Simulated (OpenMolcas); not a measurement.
# Ho³⁺ among point charges: CASSCF levels and susceptibility

How does a field of 8 point charges split the states of Ho³⁺, and what χT follows?

The numbers are computed with OpenMolcas 26.06 (state-averaged CASSCF, spin-orbit coupling by RASSI with atomic mean-field integrals), except any that are marked as measured or tabulated.

1 further run of the same task is left out (it didn't finish).

## 1. The system

| Item | Value |
| --- | --- |
| Species | Ho³⁺ (holmium, Z = 67, 64 electrons) |
| Basis | ANO-RCC-VTZP [8s7p5d3f2g1h], 104 functions |
| Scalar Hamiltonian | DKH2, point nucleus |
| Inactive shells | 1s 2s 2p 3s 3p 3d 4s 4p 4d 5s 5p |
| Active space | 10 electrons in 7 orbitals (4f) |
| Some configurations of this space | 4f¹⁰ |
| Orbitals | optimised for the highest spin of each parity, averaged over all roots |

Outer shells as boxes (Hund's rule):

4f10
```
4f [↑↓][↑↓][↑↓][↑ ][↑ ][↑ ][↑ ]
```

The ion sits among 8 point charges of -2 e arranged as a hexagonal bipyramid (D6h), 2.2 Å from the ion, with the axial distance 2.398 Å. The active orbitals were held to one l.

The work runs as a chain of OpenMolcas steps in one folder; each step below is one input file. Labels, J, g values, rates, χT and fits are worked out afterwards by a script from the matrices that RASSI stores. The input lists half of the charges; inversion (Group=XYZ) makes the rest.

## 2. Basis and integrals

The input, a.inp:

```
&GATEWAY
Coord
1

Ho 0.0 0.0 0.0
Basis=ANO-RCC-VTZP
Group=XYZ
NoMove
AngMom=0.0 0.0 0.0
AMFI
XField
4 Angstrom 0
2.200000 0.000000 0.000000 -2.000000
1.100000 1.905256 0.000000 -2.000000
1.100000 -1.905256 0.000000 -2.000000
0.000000 0.000000 2.398000 -2.000000
&SEWARD
```

The run is started by

```sh
> OMP_NUM_THREADS=1 MOLCAS_MEM=2252 MOLCAS_PROJECT=a pymolcas a.inp > a.log
```

Standard output:

```text
Basis set label: HO.ANO-RCC...8S7P5D3F2G1H.

      Electronic valence basis set:
      ------------------
      Associated Effective Charge  67.000000 au
      Associated Actual Charge     67.000000 au
      Nuclear Model: Point charge

      Shell  nPrim  nBasis  Cartesian Spherical Contaminant
         s      25       8        X
         p      22       7        X
         d      15       5                 X
         f      11       3                 X
         g       4       2                 X
         h       2       1                 X
                  Relativistic Douglas-Kroll-Hess integrals:
                    - DKH order of Hamiltonian: 2
                    - DKH order of Properties : 0
                  Atomic mean-field integrals
```

## 3. Reference wave functions, quintets of even parity, 35 roots

The input, a.inp:

```
&RASSCF
FileOrb=start.orb
Symmetry=1
Spin=5
nActEl=10 0 0
Inactive=15 12
Ras2=0 7
CIRoot=35 35 1
SDav=35
CIMx=300
Iter=120 100
PrWF=0.3
OrbListing=Nothing
MaxOrb=0
SupSym
0
1
21 13 14 15 16 17 18 19 29 30 31 32 33 34 35 36 37 38 39 40 41 42
>>> COPY $Project.JobIph JOB001
```

start.orb holds the contracted functions of the basis, ordered by shell, or the orbitals of the step before.

Standard output, shortened:

```text
[...]
      Number of active orbitals                  7
[...]
      Spin quantum number                      2.0
[...]
      Active orbitals                            0   7
[...]
      Number of CSFs                            35
      Number of root(s) required                35
[...]
      Convergence after 11 iterations
[...]
      Natural orbitals and occupation numbers for root  1
      sym 2:   1.239819   1.704762   1.164514   1.809369   1.164514   1.704762   1.212259
      Natural orbitals and occupation numbers for root  2
      sym 2:   1.205619   1.633671   1.609736   1.390264   1.037446   1.794374   1.328891
      Natural orbitals and occupation numbers for root  3
      sym 2:   1.394585   1.574208   1.031211   1.823627   1.579526   1.420473   1.176369
::    RASSCF root number  1 Total energy: -12614.89044581
::    RASSCF root number  2 Total energy: -12614.88997298
::    RASSCF root number  3 Total energy: -12614.88997298
[...]
::    RASSCF root number 27 Total energy: -12614.75672159
::    RASSCF root number 28 Total energy: -12614.75666945
::    RASSCF root number 29 Total energy: -12614.75666945
::    RASSCF root number 30 Total energy: -12614.75663990
```

## 4. CASSCF: triplets of even parity, 162 roots

The input, a.inp:

```
&RASSCF
FileOrb=start.orb
Symmetry=1
Spin=3
nActEl=10 0 0
Inactive=15 12
Ras2=0 7
CIRoot=162 162 1
SDav=210
CIMx=300
Iter=120 100
PrWF=0.3
OrbListing=Nothing
MaxOrb=0
CIOnly
SupSym
0
1
21 13 14 15 16 17 18 19 29 30 31 32 33 34 35 36 37 38 39 40 41 42
>>> COPY $Project.JobIph JOB002
```

Standard output, shortened:

```text
[...]
      Number of active orbitals                  7
[...]
      Spin quantum number                      1.0
[...]
      Active orbitals                            0   7
[...]
      Number of CSFs                           210
      Number of root(s) required               162
[...]
      Natural orbitals and occupation numbers for root  1
      sym 2:   1.383368   1.441339   1.503224   1.441329   1.504246   1.370242   1.356251
      Natural orbitals and occupation numbers for root  2
      sym 2:   1.383368   1.441341   1.504246   1.441327   1.503224   1.370242   1.356251
      Natural orbitals and occupation numbers for root  3
      sym 2:   1.395880   1.483624   1.368398   1.561617   1.368398   1.483624   1.338459
::    RASSCF root number  1 Total energy: -12614.79061364
::    RASSCF root number  2 Total energy: -12614.79061364
::    RASSCF root number  3 Total energy: -12614.79023093
[...]
::    RASSCF root number 27 Total energy: -12614.75650714
::    RASSCF root number 28 Total energy: -12614.75650714
::    RASSCF root number 29 Total energy: -12614.75566901
::    RASSCF root number 30 Total energy: -12614.75521039
```

CIOnly: the orbitals of an earlier block are kept, and only the CI is solved.

## 5. CASSCF: singlets of even parity, 162 roots

The input, a.inp:

```
&RASSCF
FileOrb=start.orb
Symmetry=1
Spin=1
nActEl=10 0 0
Inactive=15 12
Ras2=0 7
CIRoot=162 162 1
SDav=196
CIMx=300
Iter=120 100
PrWF=0.3
OrbListing=Nothing
MaxOrb=0
CIOnly
SupSym
0
1
21 13 14 15 16 17 18 19 29 30 31 32 33 34 35 36 37 38 39 40 41 42
>>> COPY $Project.JobIph JOB003
```

The run is started by

```sh
> OMP_NUM_THREADS=1 MOLCAS_MEM=2252 MOLCAS_PROJECT=a pymolcas a.inp > a.log
```

Standard output, shortened:

```text
[...]
      Number of active orbitals                  7
[...]
      Spin quantum number                      0.0
[...]
      Active orbitals                            0   7
[...]
      Number of CSFs                           196
      Number of root(s) required               162
[...]
      Natural orbitals and occupation numbers for root  1
      sym 2:   1.187744   1.517197   1.350985   1.853724   1.350987   1.517530   1.221833
      Natural orbitals and occupation numbers for root  2
      sym 2:   1.187744   1.517530   1.350987   1.853724   1.350985   1.517197   1.221833
      Natural orbitals and occupation numbers for root  3
      sym 2:   1.311939   1.351082   1.791010   1.351072   1.792182   1.130197   1.272517
::    RASSCF root number  1 Total energy: -12614.73673658
::    RASSCF root number  2 Total energy: -12614.73673658
::    RASSCF root number  3 Total energy: -12614.73426110
[...]
::    RASSCF root number 27 Total energy: -12614.69967068
::    RASSCF root number 28 Total energy: -12614.69573119
::    RASSCF root number 29 Total energy: -12614.69539370
::    RASSCF root number 30 Total energy: -12614.69346550
```

CIOnly: the orbitals of an earlier block are kept, and only the CI is solved.

## 6. State interaction with spin-orbit coupling

The input, a.inp:

```
&RASSI
NrOfJobIphs=3 30 101 31
1 2 3 4 5 6 7 8 9 10 11 12 13 14 15 16 17 18 19 20 21 22 23 24 25 26 27
28 29 30
1 2 3 4 5 6 7 8 9 10 11 12 13 14 15 16 17 18 19 20 21 22 23 24 25 26 27
28 29 30 31 32 33 34 35 36 37 38 39 40 41 42 43 44 45 46 47 48 49 50 51
52 53 54 55 56 57 58 59 60 61 62 63 64 65 66 67 68 69 70 71 72 73 74 75
76 77 78 79 80 81 82 83 84 85 86 87 88 89 90 91 92 93 94 95 96 97 98 99
100 101
1 2 3 4 5 6 7 8 9 10 11 12 13 14 15 16 17 18 19 20 21 22 23 24 25 26 27
28 29 30 31
IphNames
JOB001
JOB002
JOB003
EJob
SpinOrbit
DIPRint=1.0
SOCoupling=1000.0
Subsets=2
Property=9
'ANGMOM' 1 'ANGMOM' 2 'ANGMOM' 3 'MLTPL  1' 1 'MLTPL  1' 2 'MLTPL  1' 3
'AMFI' 1 'AMFI' 2 'AMFI' 3
SOProperty=3
'ANGMOM' 1 'ANGMOM' 2 'ANGMOM' 3
```

The run is started by

```sh
> OMP_NUM_THREADS=1 MOLCAS_MEM=2252 MOLCAS_PROJECT=a pymolcas a.inp > a.log
```

Standard output, shortened:

```text
SPIN-FREE ENERGIES:
  (Shifted by EMIN (a.u.) =     -12614.8904458108)
 SF State       Relative EMIN(au)   Rel lowest level(eV)    D:o, cm**(-1)      L_eff
     1             0.0000000000        0.0000000000              0.0000         6.0
     2             0.0004728290        0.0128663319            103.7740         6.0
     3             0.0004728290        0.0128663319            103.7740         6.0
     4             0.0017517467        0.0476674555            384.4640         6.0
     5             0.0017517467        0.0476674555            384.4640         6.0
     6             0.0031076495        0.0845634498            682.0502         6.0
     7             0.0040767345        0.1109335969            894.7398         6.0
     8             0.0054094904        0.1471997321           1187.2459         6.0
     9             0.0054094904        0.1471997321           1187.2459         6.0
    10             0.0066837420        0.1818738846           1466.9118         6.0
[...]
Eigenvalues of complex Hamiltonian:
   -----------------------------------
  (Shifted by EMIN (a.u.) =     -12614.8904458108)
 SO State       Relative EMIN(au)   Rel lowest level(eV)    D:o, cm**(-1)     J-value
     1            -0.0357804694        0.0000000000              0.0000         8.0
     2            -0.0355752580        0.0055840864             45.0387         7.9
     3            -0.0355752579        0.0055840894             45.0387         7.9
     4            -0.0349873626        0.0215815358            174.0668         7.7
     5            -0.0349873624        0.0215815389            174.0668         7.7
     6            -0.0342849857        0.0406941837            328.2207         7.4
     7            -0.0337704257        0.0546960748            441.1536         7.4
     8            -0.0328591133        0.0794941474            641.1635         7.0
     9            -0.0328591133        0.0794941481            641.1635         7.0
    10            -0.0316873383        0.1113797692            898.3384         6.4
    11            -0.0316873384        0.1113797688            898.3384         6.4
[...]
```

These steps: 1.8 min of run time, 1 thread of Arm Neoverse N1, shared host.

States without spin-orbit coupling:

```csv
state,degeneracy,E (cm-1),free-ion L (%)
quintet,1,0,I (99)
quintet,2,104,I (99)
quintet,2,384,I (100)
quintet,1,682,I (100)
quintet,1,895,I (100)
quintet,2,1187,I (100)
quintet,2,1467,I (100)
quintet,1,1652,I (100)
quintet,1,1654,I (100)
quintet,1,17160,F (97)
quintet,1,17249,F (97)
quintet,2,18552,F (96)
quintet,1,18623,S (100)
quintet,2,19252,F (98)
quintet,1,19593,F (100)
triplet,2,21911,K (99)
triplet,1,21995,K (99)
triplet,1,21997,K (99)
triplet,2,22102,K (99)
triplet,2,22192,K (99)
triplet,1,22246,K (100)
triplet,1,22259,K (99)
triplet,2,22282,K (100)
triplet,2,22290,K (100)
```

With spin-orbit coupling:

```csv
E (cm-1),Degeneracy,2S+1,J,abs mJ (%),g
0.0,1,5,7.99,0 (100),
45.0,2,5,7.99,1 (100),0.00 0.00 2.53
174.1,2,5,7.99,2 (99),0.00 0.00 4.92
328.2,1,5,7.99,3 (100),
441.2,1,5,7.99,3 (100),
641.2,2,5,7.99,4 (99),0.00 0.00 9.90
898.3,2,5,8.00,5 (100),0.00 0.00 12.51
1129,1,5,8.00,6 (100),
1133,1,5,8.00,6 (100),
1311,2,5,8.00,7 (100),0.00 0.00 17.42
1439,2,5,8.00,8 (100),0.00 0.00 19.88
5230,1,5,6.99,0 (100),
5272,2,5,6.99,1 (100),0.00 0.00 2.47
5395,2,5,6.99,2 (100),0.00 0.00 4.90
5585,1,5,6.99,3 (100),
5599,1,5,6.99,3 (100),
5843,2,5,6.99,4 (100),0.00 0.00 9.56
6115,2,5,7.00,5 (100),0.00 0.00 11.82
6363,1,5,7.00,6 (100),
6363,1,5,7.00,6 (100),
6547,2,5,7.00,7 (100),0.00 0.00 16.42
9002,1,5,5.99,0 (100),
9043,2,5,5.99,1 (100),0.00 0.00 2.31
9173,2,5,5.98,2 (100),0.00 0.00 4.51
```

The table of states holds 24 of 108 computed; the rest, higher up, is left out. Principal g values are given for doublets only; a zero marks a field direction without first-order Zeeman splitting.

Powder χT (cm³ K/mol): 0.86 at 2 K, 2.15 at 5 K, 4.28 at 10 K, 7.78 at 20 K, 11.34 at 50 K, 12.61 at 100 K, 13.06 at 150 K, 13.30 at 200 K, 13.44 at 250 K, 13.54 at 300 K.

Stevens parameters of the J = 8 multiplet, 1439 cm⁻¹ wide (cm⁻¹): B20 = 7.669e+00, B40 = -9.355e-03, B60 = 9.165e-06, B66 = -3.491e-04.

## 7. Outcome

| quantity | value |
| --- | --- |
| method | CASSCF |
| spin-free ground state | quintet, 1-fold in its orbital part |
| first state of the same spin within the active space | quintet at 104 cm⁻¹ |
| lowest level | 1-fold |
| next level | 45.0 cm⁻¹ |
| χT at 300 K | 13.54 cm³ K/mol |
| effective moment at 300 K | 10.41 μB |

In words: The spin-free ground state (quintet) comes to 99 % from free-ion I terms and keeps the highest spin of the shell. The triplets, singlets rest on orbitals optimised for another spin in at least one step, which raises them against the optimised states. Not all states of the active space went into the spin-orbit step. High states of lower spin are left out of the spin-orbit mixing, and CASSCF puts spin-flip levels too high. Point charges carry no covalency, so the field is a model and not that of real ligands.
